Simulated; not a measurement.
# Ge3Sb2Te6: Ta on a Ge site

Aim: put Ta on a Ge site into a supercell of Ge3Sb2Te6, relax it, and see where its spin, its levels and any extra charge sit.

Program: an electronic-structure code. Level of theory: DFT PBE, scalar-relativistic, plane waves, PAW. These are calculated values, not measurements.

## 1. The system as given

Symmetry: C2/m, No. 12, monoclinic system. Conventional cell: a = 13.560 Å, b = 6.096 Å, c = 8.572 Å, α = 90.00°, β = 107.95°, γ = 90.00°. Around Ge (site symmetry m) lie 6 Te at 2.92 to 3.09 Å. Ge (site symmetry 2/m) has 6 Te at 2.97 to 3.05 Å as nearest neighbours. Sb (site symmetry m) is surrounded by 6 Te at 3.01 to 3.09 Å. Around Te (site symmetry m) lie 4 Ge at 2.96 to 3.05 Å and 1 Sb at 3.09 Å. Around Te (site symmetry 2/m) lie 4 Ge at 3.05 to 3.09 Å and 2 Sb at 3.07 Å. Te (site symmetry m) is surrounded by 2 Ge at 2.92 to 2.99 Å and 3 Sb at 3.05 to 3.09 Å. Around Te (site symmetry 2/m) lie 2 Sb at 3.01 Å and 2 Ge at 3.07 Å.

As a file:

```cif
data_structure
_symmetry_space_group_name_H-M 'P 1'
_symmetry_Int_Tables_number 1
_cell_length_a 10.5187
_cell_length_b 10.5187
_cell_length_c 13.6274
_cell_angle_alpha 74.772
_cell_angle_beta 74.772
_cell_angle_gamma 70.838
_cell_volume 1348.23
loop_
_atom_site_label
_atom_site_type_symbol
_atom_site_fract_x
_atom_site_fract_y
_atom_site_fract_z
_atom_site_occupancy
Ge1 Ge 0.33019 0.83019 0.17136 1
Ge2 Ge 0.83019 0.33019 0.17136 1
Ge3 Ge 0.33019 0.33019 0.67136 1
Ge4 Ge 0.83019 0.83019 0.67136 1
Ge5 Ge 0.25000 0.25000 0.00000 1
Ge6 Ge 0.75000 0.75000 0.00000 1
Ge7 Ge 0.25000 0.75000 0.50000 1
Ge8 Ge 0.75000 0.25000 0.50000 1
Ge9 Ge 0.16981 0.16981 0.32864 1
Ge10 Ge 0.66981 0.66981 0.32864 1
Ge11 Ge 0.16981 0.66981 0.82864 1
Ge12 Ge 0.66981 0.16981 0.82864 1
Sb1 Sb 0.91506 0.91506 0.33291 1
Sb2 Sb 0.41506 0.41506 0.33291 1
Sb3 Sb 0.91506 0.41506 0.83291 1
Sb4 Sb 0.41506 0.91506 0.83291 1
Sb5 Sb 0.58494 0.08494 0.16709 1
Sb6 Sb 0.08494 0.58494 0.16709 1
Sb7 Sb 0.58494 0.58494 0.66709 1
Sb8 Sb 0.08494 0.08494 0.66709 1
Te1 Te 0.08821 0.08821 0.16760 1
Te2 Te 0.58821 0.58821 0.16760 1
Te3 Te 0.08821 0.58821 0.66760 1
Te4 Te 0.58821 0.08821 0.66760 1
Te5 Te 0.50000 0.00000 0.00000 1
Te6 Te 0.00000 0.50000 0.00000 1
Te7 Te 0.50000 0.50000 0.50000 1
Te8 Te 0.00000 0.00000 0.50000 1
Te9 Te 0.32949 0.32949 0.16530 1
Te10 Te 0.82949 0.82949 0.16530 1
Te11 Te 0.32949 0.82949 0.66530 1
Te12 Te 0.82949 0.32949 0.66530 1
Te13 Te 0.75000 0.25000 0.00000 1
Te14 Te 0.25000 0.75000 0.00000 1
Te15 Te 0.75000 0.75000 0.50000 1
Te16 Te 0.25000 0.25000 0.50000 1
Te17 Te 0.41179 0.91179 0.33240 1
Te18 Te 0.91179 0.41179 0.33240 1
Te19 Te 0.41179 0.41179 0.83240 1
Te20 Te 0.91179 0.91179 0.83240 1
Te21 Te 0.17051 0.67051 0.33470 1
Te22 Te 0.67051 0.17051 0.33470 1
Te23 Te 0.17051 0.17051 0.83470 1
Te24 Te 0.67051 0.67051 0.83470 1
```

The runs take a perfect supercell of 44 atoms; the defect goes to fractional position (0.330, 0.830, 0.171).

## 2. The perfect supercell

input.yaml

```yaml
crystal:
  lattice:
    - [-2.642225, 6.09615, 8.154663]
    - [-2.642225, -6.09615, 8.154663]
    - [10.918211, 0.0, 8.154663]
  atoms:
    - { symbol: Ge, position: [0.330194, 0.830194, 0.171357] }
    - { symbol: Ge, position: [0.830194, 0.330194, 0.171357] }
    - { symbol: Ge, position: [0.330194, 0.330194, 0.671357] }
    - { symbol: Ge, position: [0.830194, 0.830194, 0.671357] }
    - { symbol: Ge, position: [0.25, 0.25, 0.0] }
    - { symbol: Ge, position: [0.75, 0.75, 0.0] }
    - { symbol: Ge, position: [0.25, 0.75, 0.5] }
    - { symbol: Ge, position: [0.75, 0.25, 0.5] }
    - { symbol: Ge, position: [0.169806, 0.169806, 0.328643] }
    - { symbol: Ge, position: [0.669806, 0.669806, 0.328643] }
    - { symbol: Ge, position: [0.169806, 0.669806, 0.828643] }
    - { symbol: Ge, position: [0.669806, 0.169806, 0.828643] }
    - { symbol: Sb, position: [0.915061, 0.915061, 0.332908] }
    - { symbol: Sb, position: [0.415061, 0.415061, 0.332908] }
    - { symbol: Sb, position: [0.915061, 0.415061, 0.832908] }
    - { symbol: Sb, position: [0.415061, 0.915061, 0.832908] }
    - { symbol: Sb, position: [0.584939, 0.084939, 0.167092] }
    - { symbol: Sb, position: [0.084939, 0.584939, 0.167092] }
    - { symbol: Sb, position: [0.584939, 0.584939, 0.667092] }
    - { symbol: Sb, position: [0.084939, 0.084939, 0.667092] }
    - { symbol: Te, position: [0.088212, 0.088212, 0.167599] }
    - { symbol: Te, position: [0.588212, 0.588212, 0.167599] }
    - { symbol: Te, position: [0.088212, 0.588212, 0.667599] }
    - { symbol: Te, position: [0.588212, 0.088212, 0.667599] }
    - { symbol: Te, position: [0.5, 0.0, 0.0] }
    - { symbol: Te, position: [0.0, 0.5, 0.0] }
    - { symbol: Te, position: [0.5, 0.5, 0.5] }
    - { symbol: Te, position: [0.0, 0.0, 0.5] }
    - { symbol: Te, position: [0.329489, 0.329489, 0.165301] }
    - { symbol: Te, position: [0.829489, 0.829489, 0.165301] }
    - { symbol: Te, position: [0.329489, 0.829489, 0.665301] }
    - { symbol: Te, position: [0.829489, 0.329489, 0.665301] }
    - { symbol: Te, position: [0.75, 0.25, 0.0] }
    - { symbol: Te, position: [0.25, 0.75, 0.0] }
    - { symbol: Te, position: [0.75, 0.75, 0.5] }
    - { symbol: Te, position: [0.25, 0.25, 0.5] }
    - { symbol: Te, position: [0.411788, 0.911788, 0.332401] }
    - { symbol: Te, position: [0.911788, 0.411788, 0.332401] }
    - { symbol: Te, position: [0.411788, 0.411788, 0.832401] }
    - { symbol: Te, position: [0.911788, 0.911788, 0.832401] }
    - { symbol: Te, position: [0.170511, 0.67051, 0.334699] }
    - { symbol: Te, position: [0.67051, 0.170511, 0.334699] }
    - { symbol: Te, position: [0.17051, 0.17051, 0.834699] }
    - { symbol: Te, position: [0.670511, 0.670511, 0.834699] }
basis:
  ecutwfc: 420
  fft_grid_basis: typed
kpoints:
  mp_grid: { grid: [1, 1, 1] }
hamiltonian:
  xc: pbe
  pseudopotentials: { kind: paw }
scf:
  occupations: { method: gaussian, width: 0.05 }
output:
  forces: true
  stress: false
  eigenvalues: true
  bader: false
  write_density: true
  volumetric_format: npy
```

Run with:

```console
$ dft run input.yaml --threads 8 --pin off --max-ram 16384MiB --backend cpu --events-out ev --progress --plain --runs-dir out
```

Standard output, cut to the lines that bear on the results:

```text
Warning: the atoms were moved onto the symmetric positions of the space group found under crystal.symmetry.tolerance 1.0e-5 (fractional; no operation is sought that the atoms, as they stand in a round, miss by more than twice it, and no atom is moved by as much as it), and the run uses [...]
Warning: RAYON_NUM_THREADS=8 ignored (pool sized by the plan → 8); use --threads N
[...]
Pseudopotentials: kind: paw
Pseudopotential: Ge, paw, valence charge 14, recommended cutoff 420 eV (normal), Ge.paw
Pseudopotential: Sb, paw, valence charge 15, recommended cutoff 420 eV (normal), Sb.paw
Pseudopotential: Te, paw, valence charge 16, recommended cutoff 420 eV (normal), Te.paw
Functional definition: PBE
[...]
Crystal: 44 atoms, lattice volume = 1348.234 Å³
[...]
SCF iter   9: F=-270933.634530 eV  HF=-270933.634530 eV  |F-HF|=8.27e-9  |Δ(HF+E_count)|=   1.10e-7  Δρ=1.13e-6  dr2=1.94e-8  ethr=1.49e-11  ⟨swp⟩=13.0  Hψ=2019  notcnv=0
[...]
SCF converged after 9 iterations
Free energy (F): -270933.634530 eV
[...]
E sigma→0 (E₀):  -270933.634530 eV
Entropy (-TS):   -0.000000 eV (-0.000 meV/atom)
Fermi energy:    8.652954 eV
[...]
--- Forces (eV/Å), atoms counted from 1 ---
  atom   1  Ge     0.24899644    -0.00000000     0.01040826
  atom   2  Ge     0.24899644    -0.00000000     0.01040826
  atom   3  Ge     0.24899644    -0.00000000     0.01040826
  atom   4  Ge     0.24899644    -0.00000000     0.01040826
  atom   5  Ge     0.00000000     0.00000000    -0.00000000
  atom   6  Ge    -0.00000000     0.00000000    -0.00000000
  atom   7  Ge     0.00000000     0.00000000    -0.00000000
  atom   8  Ge    -0.00000000     0.00000000    -0.00000000
[...]
--- Band table (eV) ---
[...]
```

Run time: 8.8 s. Hardware: 8 threads of Arm Neoverse V1, shared host; peak memory 1.9 GiB.

[end of part 1 of 4]
